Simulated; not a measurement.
# Ir2Rh3: a closer look at a trial structure

This session takes a relaxed cell of Ir2Rh3 and sets out to see whether it has a gap, which orbitals make up the states near it and how charge is shared and see how the gap depends on the functional.

Method: DFT PBE, scalar-relativistic, plane waves, PAW, unless a step names another level.

3 further runs of the same task are left out: 1 that didn't finish, 2 set aside as unsound or not needed.

### 1 The system as given

It takes space group P6_3/mmc (No. 194, hexagonal). Conventional cell: a = 2.735 Å, b = 2.735 Å, c = 22.028 Å, α = 90.00°, β = 90.00°, γ = 120.00°. Ir (site symmetry 3m) is surrounded by 6 Rh at 2.70 to 2.72 Å and 6 Ir at 2.74 Å. Rh (site symmetry 3m) has 3 Ir at 2.70 Å and 9 Rh at 2.72 to 2.74 Å as nearest neighbours. Around Rh (site symmetry -6m2) lie 6 Ir at 2.72 Å and 6 Rh at 2.74 Å.

Coordinates:

```
Ir Rh
1.0
     2.73521    0.00000    0.00000
    -1.36761    2.36876    0.00000
     0.00000    0.00000   22.02769
Ir Rh
4 6
Direct
  0.33333 0.66667 0.64973
  0.33333 0.66667 0.85027
  0.66667 0.33333 0.14973
  0.66667 0.33333 0.35027
  0.33333 0.66667 0.05038
  0.33333 0.66667 0.25000
  0.33333 0.66667 0.44962
  0.66667 0.33333 0.55038
  0.66667 0.33333 0.75000
  0.66667 0.33333 0.94962
```

The cell was relaxed beforehand at this level, from a generated guess; it is a trial structure. At a tolerance of 0.05 Å it has space group P6_3/mmc (No. 194); it has 14.27 Å³/atom, an uncorrected energy of +0.03 eV/atom over the elements.

### 2 Static run: bands, density of states and charges

input.yaml

```yaml
crystal:
  lattice:
    - [2.7352136335, 0.0, 0.0]
    - [-1.3676068167, 2.3687644914, 0.0]
    - [0.0, 0.0, 22.0276905315]
  atoms:
    - { symbol: Ir, position: [0.3333333333, 0.6666666667, 0.6497332326] }
    - { symbol: Ir, position: [0.3333333333, 0.6666666667, 0.8502667674] }
    - { symbol: Ir, position: [0.6666666667, 0.3333333333, 0.1497332326] }
    - { symbol: Ir, position: [0.6666666667, 0.3333333333, 0.3502667674] }
    - { symbol: Rh, position: [0.3333333333, 0.6666666667, 0.0503752589] }
    - { symbol: Rh, position: [0.3333333333, 0.6666666667, 0.25] }
    - { symbol: Rh, position: [0.3333333333, 0.6666666667, 0.4496247411] }
    - { symbol: Rh, position: [0.6666666667, 0.3333333333, 0.5503752589] }
    - { symbol: Rh, position: [0.6666666667, 0.3333333333, 0.75] }
    - { symbol: Rh, position: [0.6666666667, 0.3333333333, 0.9496247411] }
basis:
  ecutwfc: 420
kpoints:
  mp_grid: { grid: [18, 18, 2] }
  band_path:
    path:
      - [[0.0, 0.0, 0.0], [0.5, 0.0, 0.0], [0.33333333, 0.33333333, 0.0], [0.0, 0.0, 0.0], [0.0, 0.0, 0.5], [0.5, 0.0, 0.5], [0.33333333, 0.33333333, 0.5], [0.0, 0.0, 0.5]]
      - [[0.5, 0.0, 0.5], [0.5, 0.0, 0.0]]
      - [[0.33333333, 0.33333333, 0.5], [0.33333333, 0.33333333, 0.0]]
    npoints: 14
hamiltonian:
  xc: pbe
scf:
  occupations: { method: gaussian, width: 0.1 }
  n_extra_bands: 25
output:
  forces: true
  stress: true
  eigenvalues: true
  populations: true
  dos: { projected: true, de: 0.02, nscf_kmesh: { grid: [22, 22, 3] } }
  bader: true
  write_density: true
  write_potential: true
  elf: true
  volumetric_format: npy
```

Launch:

```bash
$ dft run input.yaml --threads 1 --pin off --max-ram 2560MiB --backend cpu --events-out ev --progress --plain --runs-dir out
```

The log of the run:

```text
Warning: RAYON_NUM_THREADS=1 ignored (pool sized by the plan → 1); use --threads N
scf.n_extra_bands = 25 over 85 filled bands (N_el = 170.0): the run solves 110 bands
Engine: dft, x86_64-unknown-linux-gnu
Pseudopotentials: kind: paw
Pseudopotential: Ir, paw, valence charge 17, recommended cutoff 420 eV (normal), Ir.paw
Pseudopotential: Rh, paw, valence charge 17, recommended cutoff 420 eV (normal), Rh.paw
Functional definition: PBE
  parameter kappa = 0.804
  parameter beta = 0.06672455060314922
  exchange = pbe_x(kappa = kappa, mu = beta*pi^2/3)
  correlation = pbe_c(beta = beta)
Crystal: 10 atoms, lattice volume = 142.719 Å³
Basis set: ecut = 420 eV, 2815 PW (Γ), exchange–correlation on 40×40×300 points (8 copies of the dense FFT grid, shifted against one another)
Bands: 110, of which v1, the nominal top of the filled ones, is band 85 counted from 1 (84 counted from 0)
Symmetry: 24 space group operations
Space group: P63/mmc (ITA 194), of the structure as read, at distance tolerance 5.2e-5 Å
k-points: 74 of 648
Non-local potential: Ir, projectors of the file, l = 0: 3, l = 1: 2, l = 2: 2, l = 3: 1
Non-local potential: Rh, projectors of the file, l = 0: 3, l = 1: 2, l = 2: 2, l = 3: 1
PAW form: soft (Blöchl's): semilocal exchange-correlation on the pseudo side does not see the compensation charge
PAW one-centre angular grid: Ir, 590 points (default); XC on 64 Gauss nodes
PAW one-centre angular grid: Rh, 590 points (default); XC on 64 Gauss nodes
Initial density: superposition of atomic densities (neutral atoms: chi_scale 0, normalization atom), corrected by the library's trained network
Initial wavefunctions: pseudopotential atomic-orbital guess
Functional: x = pbe(κ = 0.804, μ = 0.2195149727645171), c = pbe(β = 0.06672455060314922)
SCF iter   1: F=—  HF=-86158.310597 eV  |F-HF|=—  |Δ(HF+E_count)|=         —  Δρ=1.03e-2  dr2=1.79e-1  ethr=1.77e-3  ⟨swp⟩=5.3  Hψ=26227  notcnv=0  defer=543
preconditioner: auto → Kerker (q_TF=auto, 2.809 Å⁻¹)  [metal: Δε(μ)=0.002 eV  Ē_g=9.087 eV  σ=0.100 eV  W_gap=0.01  n_scr=60 (ndim 8)  ℏωp=29.5 eV  f_vac=0.000  D(μ)=14.31/eV (n_scr^D=166)]
SCF iter   2: F=—  HF=-86158.317789 eV  |F-HF|=—  |Δ(HF+E_count)|=   7.19e-3  Δρ=5.53e-3  dr2=6.05e-2  ethr=1.05e-4  ⟨swp⟩=1.0  Hψ=9398  notcnv=0  defer=628
SCF iter   3: F=—  HF=-86158.318930 eV  |F-HF|=—  |Δ(HF+E_count)|=   1.14e-3  Δρ=6.82e-4  dr2=2.23e-3  ethr=3.56e-5  ⟨swp⟩=1.1  Hψ=7173  notcnv=0  defer=628
SCF iter   4: F=—  HF=-86158.318804 eV  |F-HF|=—  |Δ(HF+E_count)|=   1.25e-4  Δρ=2.10e-4  dr2=1.20e-4  ethr=1.31e-6  ⟨swp⟩=2.0  Hψ=8677  notcnv=0  defer=628
SCF iter   5: F=—  HF=-86158.318780 eV  |F-HF|=—  |Δ(HF+E_count)|=   2.41e-5  Δρ=5.91e-5  dr2=9.47e-6  ethr=7.08e-8  ⟨swp⟩=2.3  Hψ=10134  notcnv=0  defer=628
SCF iter   6: F=—  HF=-86158.318864 eV  |F-HF|=—  |Δ(HF+E_count)|=   8.43e-5  Δρ=1.44e-5  dr2=2.88e-7  ethr=5.57e-9  ⟨swp⟩=1.8  Hψ=8626  notcnv=0  defer=628
SCF iter   7: F=-86158.318864 eV  HF=-86158.318864 eV  |F-HF|=1.91e-8  |Δ(HF+E_count)|=   3.46e-9  Δρ=7.25e-6  dr2=3.55e-8  ethr=5.88e-11  ⟨swp⟩=13.0  Hψ=53460  notcnv=0
SCF 1 converged in 7 iterations: F = -86158.318864 eV  dr2 = 3.55e-8
NSCF: frozen V_eff on 129 k-points
NSCF: frozen V_eff on 104 k-points
SCF converged after 7 iterations
Free energy (F): -86158.318864 eV
Harris-Foulkes:  -86158.318864 eV  (|F-HF|=1.91e-8)
Internal energy: -86158.246807 eV  (E = F + TS)
E sigma→0 (E₀):  -86158.282836 eV
Entropy (-TS):   -0.072057 eV (-7.206 meV/atom)
Fermi energy:    23.117328 eV
--- Per-component energies (eV) ---
  E_band       = -948.700440
  E_kinetic    = 5925.816795
  E_local      = -13955.374319  (includes V_loc(G=0)·N_el)
  E_nonlocal   = 2418.203972
  E_hartree    = 5042.666562
  E_xc         = -2401.333381
  E_vxc        = -2869.225512  (∫ρ·V_xc dr)
  E_paw        = -58414.664100  (= ΣΔE_a)
  E_vpaw       = -2553.457219  (= ΣTr[D̂ρ^β])
  E_aug_tail   = 0.005470  (compensation charges beyond the density's cutoff)
  E_ewald      = -24773.567807
  E_smearing   = -0.072057  (= −TS)
  E_closure    = 0.000000  (closes the sum)
  Σ components = -86158.318864   (vs F -86158.318864, Δ=0.00e0)
--- Forces (eV/Å), atoms counted from 1 ---
  atom   1  Ir    -0.00000000     0.00000000    -0.00041114
  atom   2  Ir    -0.00000000     0.00000000     0.00041114
  atom   3  Ir     0.00000000    -0.00000000    -0.00041114
  atom   4  Ir     0.00000000    -0.00000000     0.00041114
  atom   5  Rh    -0.00000000     0.00000000     0.00051642
  atom   6  Rh     0.00000000     0.00000000     0.00000000
  atom   7  Rh    -0.00000000     0.00000000    -0.00051642
  atom   8  Rh     0.00000000    -0.00000000     0.00051642
  atom   9  Rh    -0.00000000    -0.00000000     0.00000000
  atom  10  Rh     0.00000000    -0.00000000    -0.00051642
  max |Σ_I F_I| component: 3.24e-17 eV/Å
--- Stress (GPa, compression-positive) ---
        0.001140      -0.000000       0.000000
       -0.000000       0.001140       0.000000
        0.000000       0.000000       0.000627
  P = ⅓ Tr σ = 0.0010 GPa (0.010 kbar)
--- Band table (eV; the first three rows and the last of 74) ---
  k-point 0: bands = ["-69.6391", "-69.6391", "-69.6390", "-69.6390", "-55.8421", "-55.8421", "-55.7866", "-55.7866", "-55.7388", "-55.7388", "-26.5643", "-26.5632", "-26.5440", "-26.5429", "-26.2159", "-26.2159", "-26.2159", "-26.2159", "-26.2154", "-26.2154", "-26.2154", "-26.2154", "-23.8514", "-23.8461", "-23.7735", "-23.7668", "-23.5290", "-23.5275", "-23.4457", "-23.4457", "-23.4457", "-23.4457", "-23.3902", "-23.3902", "-23.3901", "-23.3901", "-23.3447", "-23.3447", "-23.3447", "-23.3447", "13.5481", "13.6998", "14.0923", "14.3401", "16.2287", "16.3036", "16.4291", "16.5132", "16.9204", "17.1187", "19.3483", "19.4897", "19.4897", "19.5108", "19.5582", "19.5582", "19.5940", "19.5940", "19.6228", "19.6557", "19.6557", "19.7213", "19.9085", "19.9221", "19.9221", "20.0150", "20.0150", "20.0216", "20.0216", "20.0449", "20.1039", "20.2996", "20.2996", "20.3842", "20.3842", "20.5197", "20.5197", "21.0608", "21.0608", "21.4704", "21.4704", "21.5137", "21.5137", "21.8744", "22.0543", "22.2315", "22.2315", "22.3375", "22.3375", "22.8239", "22.8239", "23.1271", "23.1271", "23.2600", "23.2600", "23.3042", "23.3207", "23.3207", "23.3231", "23.3231", "31.0227", "32.8755", "32.9353", "36.0202", "36.6863", "36.9280", "37.1820", "37.2356", "37.3600", "37.8937"]
  k-point 1: bands = ["-69.6391", "-69.6391", "-69.6390", "-69.6390", "-55.8421", "-55.8421", "-55.7866", "-55.7866", "-55.7388", "-55.7388", "-26.5638", "-26.5638", "-26.5434", "-26.5434", "-26.2159", "-26.2159", "-26.2159", "-26.2159", "-26.2154", "-26.2154", "-26.2154", "-26.2154", "-23.8488", "-23.8488", "-23.7700", "-23.7700", "-23.5283", "-23.5283", "-23.4457", "-23.4457", "-23.4457", "-23.4457", "-23.3901", "-23.3901", "-23.3901", "-23.3901", "-23.3447", "-23.3447", "-23.3447", "-23.3447", "13.6100", "13.6100", "14.2284", "14.2284", "16.2663", "16.2663", "16.4669", "16.4669", "17.0257", "17.0257", "19.4627", "19.4627", "19.5125", "19.5125", "19.5125", "19.5125", "19.5840", "19.5840", "19.6387", "19.6387", "19.6387", "19.6387", "19.8792", "19.8792", "19.9349", "19.9349", "19.9349", "19.9349", "20.1683", "20.1683", "20.1683", "20.1683", "20.4744", "20.4744", "20.4744", "20.4744", "20.9138", "20.9138", "21.1854", "21.1854", "21.1854", "21.1854", "21.8798", "21.8798", "21.8798", "21.8798", "22.6402", "22.6402", "22.6402", "22.6402", "22.9034", "22.9034", "23.2070", "23.2070", "23.2070", "23.2070", "23.3230", "23.3230", "23.3230", "23.3230", "31.5610", "31.5610", "34.6208", "34.6208", "36.9657", "36.9657", "37.2061", "37.2061", "37.7204", "37.7204"]
  k-point 2: bands = ["-69.6379", "-69.6379", "-69.6379", "-69.6379", "-55.8403", "-55.8403", "-55.7845", "-55.7845", "-55.7374", "-55.7374", "-26.5613", "-26.5603", "-26.5417", "-26.5407", "-26.2331", "-26.2331", "-26.2329", "-26.2329", "-26.2200", "-26.2200", "-26.2196", "-26.2196", "-23.8477", "-23.8428", "-23.7718", "-23.7655", "-23.5312", "-23.5298", "-23.4600", "-23.4599", "-23.4491", "-23.4491", "-23.4026", "-23.4026", "-23.3942", "-23.3942", "-23.3586", "-23.3586", "-23.3475", "-23.3475", "13.6662", "13.8166", "14.2088", "14.4569", "16.3243", "16.4058", "16.5151", "16.6002", "17.0016", "17.2107", "19.2746", "19.3835", "19.4239", "19.4409", "19.4698", "19.4974", "19.5705", "19.6361", "19.6421", "19.6709", "19.6771", "19.7086", "19.7401", "19.8783", "19.8996", "19.9921", "20.0258", "20.0762", "20.0876", "20.1876", "20.2509", "20.2701", "20.2741", "20.3721", "20.4516", "20.4807", "20.5950", "20.9593", "20.9993", "21.3864", "21.4332", "21.4481", "21.4750", "21.5781", "21.6964", "22.2138", "22.2571", "22.2719", "22.3138", "22.3766", "22.8237", "22.9472", "23.1233", "23.2627", "23.2800", "23.3456", "23.3548", "23.7629", "23.8150", "24.4924", "31.0097", "32.8898", "32.9533", "36.0638", "36.7002", "37.1128", "37.3781", "37.3895", "37.5373", "38.0639"]
  k-point 73: bands = ["-69.5948", "-69.5948", "-69.5948", "-69.5948", "-55.7742", "-55.7742", "-55.6949", "-55.6949", "-55.6949", "-55.6949", "-26.6153", "-26.6153", "-26.6089", "-26.6089", "-26.6051", "-26.6051", "-26.6034", "-26.6034", "-26.4590", "-26.4590", "-26.4521", "-26.4521", "-23.7733", "-23.7733", "-23.7722", "-23.7722", "-23.7567", "-23.7567", "-23.7549", "-23.7549", "-23.7423", "-23.7423", "-23.7140", "-23.7140", "-23.6473", "-23.6473", "-23.5607", "-23.5607", "-23.5605", "-23.5605", "17.2654", "17.2654", "17.7862", "17.7862", "17.7972", "17.7972", "17.8524", "17.8524", "18.0220", "18.0220", "18.1760", "18.1760", "18.1775", "18.1775", "18.4477", "18.4477", "18.6723", "18.6723", "19.0484", "19.0484", "19.3061", "19.3061", "19.6775", "19.6775", "19.7126", "19.7126", "19.8073", "19.8073", "19.8784", "19.8784", "21.0136", "21.0136", "21.0985", "21.0985", "21.2326", "21.2326", "22.0077", "22.0077", "22.9934", "22.9934", "23.0874", "23.0874", "23.1418", "23.1418", "23.1972", "23.1972", "23.3069", "23.3069", "23.4443", "23.4443", "27.9656", "27.9656", "28.7725", "28.7725", "29.3798", "29.3798", "29.6321", "29.6321", "29.7448", "29.7448", "30.3914", "30.3914", "30.8440", "30.8440", "31.8089", "31.8089", "32.6159", "32.6159", "33.5870", "33.5870"]
--- Löwdin populations: 10 sites ---
  site symbol       q [e]
     0     Ir     16.7378
     1     Ir     16.7378
     2     Ir     16.7378
     3     Ir     16.7378
     4     Rh     16.9329
     5     Rh     16.9551
     6     Rh     16.9329
     7     Rh     16.9329
     8     Rh     16.9551
     9     Rh     16.9329
  spilling = 0.008278 (of n_electrons = 170.000000)
--- Bader charges: 10 sites ---
  site symbol  charge [e]  shift [e]
     0     Ir     -0.0713     0.0004
     1     Ir     -0.0713     0.0004
     2     Ir     -0.0713     0.0004
     3     Ir     -0.0713     0.0004
     4     Rh      0.0334     0.0002
     5     Rh      0.0758     0.0003
     6     Rh      0.0334     0.0002
     7     Rh      0.0334     0.0002
     8     Rh      0.0758     0.0003
     9     Rh      0.0334     0.0002
  estimated error of the sums over rays = 2.8e-4 e
```

Run time: 8.9 min. Hardware: 1 thread of Intel Xeon at 2.50GHz (Skylake/Cascade Lake), shared host; peak memory 1.4 GiB.

Per atom:

```
atom  Löwdin electrons  Bader charge (e)  Bader volume (Å³)
 Ir1             16.74             -0.07               15.0
 Ir2             16.74             -0.07               15.0
 Ir3             16.74             -0.07               15.0
 Ir4             16.74             -0.07               15.0
 Rh5             16.93             +0.03               13.9
 Rh6             16.95             +0.08               13.5
 Rh7             16.93             +0.03               13.9
 Rh8             16.93             +0.03               13.9
 Rh9             16.95             +0.08               13.5
Rh10             16.93             +0.03               13.9
```

The Löwdin counts miss 1.41 of the 170 electrons, which the atomic orbitals do not span, so they are no charges.


```
point  band 80  band 81  band 82  band 83  band 84  band 85  band 86  band 87
    Γ    -1.65    -1.65    -1.60    -1.60    -1.24    -1.06    -0.89    -0.89
    M     0.40     0.40     0.46     0.51     0.51     0.52     0.74     1.12
    K    -0.13    -0.13    -0.01    -0.01     0.06     0.06     0.19     0.19
    Γ    -1.65    -1.65    -1.60    -1.60    -1.24    -1.06    -0.89    -0.89
    A    -1.93    -1.93    -1.93    -1.24    -1.24    -1.24    -1.24    -0.48
    L     0.30     0.40     0.40     0.51     0.51     0.61     0.61     1.12
    H    -0.12    -0.03    -0.03     0.02     0.02     0.08     0.08     0.19
    A    -1.93    -1.93    -1.93    -1.24    -1.24    -1.24    -1.24    -0.48
    L     0.30     0.40     0.40     0.51     0.51     0.61     0.61     1.12
    M     0.40     0.40     0.46     0.51     0.51     0.52     0.74     1.12
    H    -0.12    -0.03    -0.03     0.02     0.02     0.08     0.08     0.19
    K    -0.13    -0.13    -0.01    -0.01     0.06     0.06     0.19     0.19
```

States per cell in windows of 1 eV, from dos.tsv and pdos.tsv (zero at the Fermi level):

```
from  to  total  Ir 6s  Ir 5d  Rh 5s  Rh 4d
  -8  -7   1.65   0.75   0.33   0.32   0.21
  -7  -6   7.14   0.92   3.26   0.81   2.07
  -6  -5  13.36   0.39   5.90   1.21   5.69
  -5  -4  13.71   0.22   4.49   0.56   8.19
  -4  -3  14.79   0.24   5.27   0.39   8.61
  -3  -2  17.00   0.26   5.16   0.51  10.63
  -2  -1  10.48   0.16   3.12   0.30   6.55
  -1   0  11.00   0.12   3.54   0.18   6.95
   0   1  15.28   0.24   5.96   0.32   8.59
   1   2   2.79   0.30   0.97   0.52   0.71
   2   3   2.66   0.34   0.59   0.68   0.49
   3   4   2.40   0.36   0.35   0.62   0.30
   4   5   2.34   0.45   0.22   0.50   0.20
   5   6   2.23   0.35   0.14   0.47   0.14
```

A further 81 or so states lie below the table's range.

Density in a lattice plane of the grid's cell (edges 2.74 and 22.03 Å, at 0.333 of the third edge), which holds Ir and Rh.

Ten even steps from ' ' (0.26 e/Å³) to '@' (14.29 e/Å³):
```
      ++@@++
            
  ..        
            
      ++@@++
            
  ..        
            
      ++@@++
            
  ..        
            
      ==**==
            
  ..        
            
      ==**==
            
  ..        
            
```
Columns run along the first of these edges and rows up along the second, over one cell in 6 and 20 even steps from the bottom left corner. Atoms in the plane (fractional): Ir at (0.67, 0.15), Ir at (0.67, 0.35), Rh at (0.67, 0.55), Rh at (0.67, 0.75), Rh at (0.67, 0.95).

ELF in the same plane.

Ten even steps from '0' (0.20) to '9' (0.77):
```
202999
111000
243111
111000
202999
111000
253111
111000
202999
000000
242000
101111
223827
101111
242000
101111
223837
101111
242000
000000
```
Columns run along the first of these edges and rows up along the second, over one cell in 6 and 20 even steps from the bottom left corner. Atoms in the plane (fractional): Ir at (0.67, 0.15), Ir at (0.67, 0.35), Rh at (0.67, 0.55), Rh at (0.67, 0.75), Rh at (0.67, 0.95).

Both are smooth fields of the valence electrons: close to the nuclei they are not physical.

(Continued in part 2 of 2.)
